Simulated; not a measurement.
# BH₅OSn: one molecule under many settings

How do the results and run time of BH₅OSn respond when the settings are drawn wide?

Computed with an electronic-structure code, Gaussian basis. Level: the settings change from run to run.

## 1. The molecule

The structure was relaxed beforehand with PBE0-D4 in a triple-zeta def2 set. Sn takes a core potential in def2 sets; no spin-orbit term is included.

SMILES `[BH2][SnH2][OH]`, 8 atoms, charge 0, spin multiplicity 1.

Atoms are counted from 1 here; the program's logs count them from 0.

Bond lengths: B1–Sn2 2.246 Å, B1–H4 1.194 Å, B1–H5 1.194 Å, Sn2–O3 1.979 Å, Sn2–H6 1.717 Å, Sn2–H7 1.705 Å, O3–H8 0.959 Å. Angles: Sn2–B1–H4 120.8°, Sn2–B1–H5 120.6°, H4–B1–H5 118.6°, B1–Sn2–O3 110.8°, B1–Sn2–H6 111.9°, B1–Sn2–H7 115.4°, O3–Sn2–H6 107.1°, O3–Sn2–H7 101.6°, H6–Sn2–H7 109.3°, Sn2–O3–H8 112.8°.

## 2. SVWN5/def2-SVP

Options: charge +1, multiplicity 2.

The input, in.yaml:

```yaml
crystal:
  periodic: [false, false, false]
  atoms:
    - {symbol: B, position_ang: [-1.077036, 0.577585, -1.002879]}
    - {symbol: Sn, position_ang: [0.663505, 0.225255, 0.372748]}
    - {symbol: O, position_ang: [0.899726, -1.707600, 0.727720]}
    - {symbol: H, position_ang: [-1.843456, -0.301560, -1.257982]}
    - {symbol: H, position_ang: [-1.263324, 1.654826, -1.483424]}
    - {symbol: H, position_ang: [0.444793, 0.994702, 1.892582]}
    - {symbol: H, position_ang: [2.190273, 0.647479, -0.257638]}
    - {symbol: H, position_ang: [0.077819, -2.147888, 0.952975]}
basis:
  gaussian: {orbitals: def2-SVP}
total_charge: 1
magnetization: {spin_polarized: true, initial_magnetization: 1}
hamiltonian: {xc: {name: SVWN5}}
```

The run is started by

```bash
dft run in.yaml --threads 2 --pin off --events-out ev --progress --plain --max-ram 4352MiB
```

The log of the run:

```text
Functional definition: SVWN5
  name "SVWN5"
  cite "Dirac, Proc. Camb. Phil. Soc. 26, 376 (1930) doi:10.1017/S0305004100016108"
  cite "Slater, Phys. Rev. 81, 385 (1951) doi:10.1103/PhysRev.81.385"
  cite "Vosko, Wilk & Nusair, Can. J. Phys. 58, 1200 (1980) doi:10.1139/p80-159"
  exchange = slater_x
  correlation = vwn5_c
878 factors; their error is unknown
mean field evaluation 1: about -8569.9804 eV, gradient 6.7e1 eV
mean field evaluation 2: about -8358.7948 eV, gradient 1.4e2 eV
mean field evaluation 4: about -8558.9877 eV, gradient 5.7e1 eV
mean field evaluation 8: about -8590.1290 eV, gradient 1.3e0 eV
mean field evaluation 16: about -8590.1287 eV, gradient 7.7e-4 eV
mean field evaluation 32: about -8589.0942 eV, gradient 1.3e1 eV
mean field -8590.12866291 eV, -315.6814057637 hartree, gradient 1.8e-5 eV, S^2 0.752645; 3 other end points of the search recorded, 0 dependent functions left out
reference -8590.12870006 eV, -315.6814071287 hartree; 20, 19 occupied and 59, 60 virtual orbitals, 878 factors
Total energy: -8590.12870006 eV, -315.6814071287 hartree
```

Run time: 1 s. Hardware: 2 threads of Arm Neoverse V2, shared host.

⟨S²⟩ 0.753.

## 3. B2GP-PLYP/def2-TZVPP

Options: high accuracy.

in.yaml, as its differences from that of step 2:

```diff
@@ -12,5 +12,5 @@
 basis:
-  gaussian: {orbitals: def2-SVP}
-total_charge: 1
-magnetization: {spin_polarized: true, initial_magnetization: 1}
-hamiltonian: {xc: {name: SVWN5}}
+  gaussian: {orbitals: def2-TZVPP}
+hamiltonian: {xc: {name: B2GP-PLYP}}
+accuracy: high
+output: {forces: true}
```

The command is unchanged.

The log of the run, cut to the lines that bear on the results:

```text
Functional definition: B2GP-PLYP
  name "B2GP-PLYP"
  cite "Karton, Tarnopolsky, Lamère, Schatz & Martin, J. Phys. Chem. A 112, 12868 (2008) doi:10.1021/jp801805p"
  cite "Becke, Phys. Rev. A 38, 3098 (1988) doi:10.1103/PhysRevA.38.3098"
  cite "Lee, Yang & Parr, Phys. Rev. B 37, 785 (1988) doi:10.1103/PhysRevB.37.785"
[...]
3291 factors; integrals over basis functions are off by at most 1.4e-8 eV
[...]
mean field -8618.80324080 eV, -316.7351770648 hartree, gradient 4.6e-8 eV, S^2 0.000000; 0 other end points of the search recorded, 0 dependent functions left out
6 core orbitals not correlated: weight in the atoms' cores, before any rotation towards them, 1.000 or more for the frozen orbitals, at most 0.000 for the correlated occupied ones
reference -8618.80326252 eV, -316.7351778629 hartree; 14, 14 occupied and 162, 162 virtual orbitals, 3291 factors
second order -21.11516157 eV of doubles, -0.00000000 eV of singles
[...]
Total energy: -8626.40472069 eV, -317.0145262981 hartree
Atom 0 at    -1.077036     0.577585    -1.002879 Å, force    -0.145540     0.035284    -0.120111 eV/Å
Atom 1 at     0.663505     0.225255     0.372748 Å, force     0.096263     0.138542     0.079104 eV/Å
Atom 2 at     0.899726    -1.707600     0.727720 Å, force    -0.085272    -0.069931     0.025057 eV/Å
Atom 3 at    -1.843456    -0.301560    -1.257982 Å, force     0.126762     0.152978     0.040999 eV/Å
Atom 4 at    -1.263324     1.654826    -1.483424 Å, force     0.026064    -0.184188     0.078144 eV/Å
Atom 5 at     0.444793     0.994702     1.892582 Å, force     0.022141    -0.067758    -0.137919 eV/Å
Atom 6 at     2.190273     0.647479    -0.257638 Å, force    -0.133396    -0.041222     0.054480 eV/Å
Atom 7 at     0.077819    -2.147888     0.952975 Å, force     0.092978     0.036296    -0.019754 eV/Å
Dipole moment:    -0.416694     0.262096    -0.126994 e Å
```

It took 36 s on 2 threads of Arm Neoverse V2, shared host; peak memory 0.95 GiB.

Largest force 0.203 eV/Å, dipole 2.44 D.

## 4. wB97/def2-SVP

This run has coordinates scaled by 1.25, finite nuclei, high accuracy.

The input, in.yaml:

```yaml
crystal:
  periodic: [false, false, false]
  atoms:
    - {symbol: B, position_ang: [-1.346295, 0.721982, -1.253599]}
    - {symbol: Sn, position_ang: [0.829381, 0.281568, 0.465935]}
    - {symbol: O, position_ang: [1.124657, -2.134501, 0.909650]}
    - {symbol: H, position_ang: [-2.304319, -0.376950, -1.572477]}
    - {symbol: H, position_ang: [-1.579155, 2.068532, -1.854280]}
    - {symbol: H, position_ang: [0.555992, 1.243378, 2.365727]}
    - {symbol: H, position_ang: [2.737841, 0.809349, -0.322047]}
    - {symbol: H, position_ang: [0.097273, -2.684860, 1.191219]}
basis:
  gaussian: {orbitals: def2-SVP, nuclear_model: gaussian}
hamiltonian: {xc: {name: wB97}}
accuracy: high
output: {forces: true}
```

Same command.

The log of the run, cut to the lines that bear on the results:

```text
Functional definition: wB97
  name "wB97"
  cite "Chai & Head-Gordon, J. Chem. Phys. 128, 084106 (2008) doi:10.1063/1.2834918"
  cite "Becke, J. Chem. Phys. 107, 8554 (1997) doi:10.1063/1.475007"
[...]
  # The coefficients of nought are those of the uniform gas.
[...]
      + integral(e_c_pw_opposite_spin*poly(b97_u_opposite, 1, cos1, cos2, cos3, cos4))
1834 factors; integrals over basis functions are off by at most 1.3e-8 eV
573 factors; integrals over basis functions are off by at most 2.2e-9 eV
[...]
mean field -8626.87731595 eV, -317.0318938536 hartree, gradient 3.8e-8 eV, S^2 0.000000; 0 other end points of the search recorded, 0 dependent functions left out
[...]
reference -8626.87731479 eV, -317.0318938109 hartree; 20, 20 occupied and 59, 59 virtual orbitals, 1834 factors
Total energy: -8626.87731479 eV, -317.0318938109 hartree
Atom 0 at    -1.346295     0.721982    -1.253599 Å, force    -1.185673     0.245095    -0.892638 eV/Å
Atom 1 at     0.829381     0.281568     0.465935 Å, force     0.416505    -1.272833     0.631366 eV/Å
Atom 2 at     1.124657    -2.134501     0.909650 Å, force    -4.955281     0.590625     0.672960 eV/Å
Atom 3 at    -2.304319    -0.376950    -1.572477 Å, force     2.477873     2.683998     0.875610 eV/Å
Atom 4 at    -1.579155     2.068532    -1.854280 Å, force     0.691872    -3.322736     1.556816 eV/Å
Atom 5 at     0.555992     1.243378     2.365727 Å, force     0.363346    -1.262607    -2.493449 eV/Å
Atom 6 at     2.737841     0.809349    -0.322047 Å, force    -2.569444    -0.735025     1.047535 eV/Å
Atom 7 at     0.097273    -2.684860     1.191219 Å, force     4.760802     3.073484    -1.398202 eV/Å
Dipole moment:    -0.555708     0.442059    -0.255693 e Å
```

Run time: 11 s. Hardware: 2 threads of Arm Neoverse V2, shared host; peak memory 0.41 GiB.

Largest force 5.837 eV/Å, dipole 3.63 D.

## 5. r2SCAN0/def2-SVP

The input, in.yaml:

```yaml
crystal:
  periodic: [false, false, false]
  atoms:
    - {symbol: B, position_ang: [-1.077036, 0.577585, -1.002879]}
    - {symbol: Sn, position_ang: [0.663505, 0.225255, 0.372748]}
    - {symbol: O, position_ang: [0.899726, -1.707600, 0.727720]}
    - {symbol: H, position_ang: [-1.843456, -0.301560, -1.257982]}
    - {symbol: H, position_ang: [-1.263324, 1.654826, -1.483424]}
    - {symbol: H, position_ang: [0.444793, 0.994702, 1.892582]}
    - {symbol: H, position_ang: [2.190273, 0.647479, -0.257638]}
    - {symbol: H, position_ang: [0.077819, -2.147888, 0.952975]}
basis:
  gaussian: {orbitals: def2-SVP}
hamiltonian: {xc: {name: r2SCAN0}}
output: {forces: true}
```

Launched as before.

The log of the run, cut to the lines that bear on the results:

```text
Functional definition: r2SCAN0
  name "r2SCAN0"
  cite "Bursch, Neugebauer, Ehlert & Grimme, J. Chem. Phys. 156, 134105 (2022) doi:10.1063/5.0086040"
  cite "Furness, Kaplan, Ning, Perdew & Sun, J. Phys. Chem. Lett. 11, 8208 (2020) doi:10.1021/acs.jpclett.0c02405"
  cite "Furness, Kaplan, Ning, Perdew & Sun, J. Phys. Chem. Lett. 11, 9248 (2020) doi:10.1021/acs.jpclett.0c03077"
  parent r2scan
[...]
875 factors; integrals over basis functions are off by at most 7.5e-4 eV
[...]
mean field -8631.88019136 eV, -317.2157461339 hartree, gradient 2.6e-5 eV, S^2 0.000000; 0 other end points of the search recorded, 0 dependent functions left out
[...]
reference -8631.88020062 eV, -317.2157464744 hartree; 20, 20 occupied and 59, 59 virtual orbitals, 875 factors
Total energy: -8631.88020062 eV, -317.2157464744 hartree
Atom 0 at    -1.077036     0.577585    -1.002879 Å, force     0.164090    -0.004253     0.111154 eV/Å
Atom 1 at     0.663505     0.225255     0.372748 Å, force    -0.004559     0.222749    -0.007704 eV/Å
Atom 2 at     0.899726    -1.707600     0.727720 Å, force    -0.030646    -0.264838     0.054611 eV/Å
Atom 3 at    -1.843456    -0.301560    -1.257982 Å, force    -0.122217    -0.139403    -0.039895 eV/Å
Atom 4 at    -1.263324     1.654826    -1.483424 Å, force    -0.031086     0.164266    -0.075693 eV/Å
Atom 5 at     0.444793     0.994702     1.892582 Å, force    -0.003214     0.015004    -0.024506 eV/Å
Atom 6 at     2.190273     0.647479    -0.257638 Å, force    -0.036372    -0.001638    -0.002647 eV/Å
Atom 7 at     0.077819    -2.147888     0.952975 Å, force     0.064004     0.008113    -0.015322 eV/Å
Dipole moment:    -0.432455     0.252671    -0.114481 e Å
```

Run time: 2.3 s. Hardware: 2 threads of Arm Neoverse V2, shared host.

Largest force 0.272 eV/Å, dipole 2.47 D.

## 6. r2SCAN0/STO-3G

Options: charge -1, multiplicity 2, restricted open-shell orbitals, D3(BJ) with three-body dispersion.

in.yaml, as its differences from that of step 5:

```diff
@@ -12,4 +12,5 @@
 basis:
-  gaussian: {orbitals: def2-SVP}
-hamiltonian: {xc: {name: r2SCAN0}}
-output: {forces: true}
+  gaussian: {orbitals: STO-3G}
+total_charge: -1
+magnetization: {spin_polarized: false, initial_magnetization: 1}
+hamiltonian: {xc: {name: r2SCAN0}, dispersion: d3bjatm}
```

Same command.

The log of the run, cut to the lines that bear on the results:

```text
Functional definition: r2SCAN0
  name "r2SCAN0"
  cite "Bursch, Neugebauer, Ehlert & Grimme, J. Chem. Phys. 156, 134105 (2022) doi:10.1063/5.0086040"
  cite "Furness, Kaplan, Ning, Perdew & Sun, J. Phys. Chem. Lett. 11, 8208 (2020) doi:10.1021/acs.jpclett.0c02405"
  cite "Furness, Kaplan, Ning, Perdew & Sun, J. Phys. Chem. Lett. 11, 9248 (2020) doi:10.1021/acs.jpclett.0c03077"
  parent r2scan
[...]
569 factors; integrals over basis functions are off by at most 6.4e-5 eV
[...]
mean field -165094.51858457 eV, -6067.1116528990 hartree, gradient 3.9e-5 eV, S^2 0.750000; 0 other end points of the search recorded, 0 dependent functions left out
reference -165094.51859000 eV, -6067.1116530987 hartree; 35, 34 occupied and 7, 8 virtual orbitals, 569 factors
Total energy: -165094.55990957 eV, -6067.1131715646 hartree
```

Run time: 2.4 s. Hardware: 2 threads of Arm Neoverse V2, shared host.

(Part 1 of 2 ends here.)
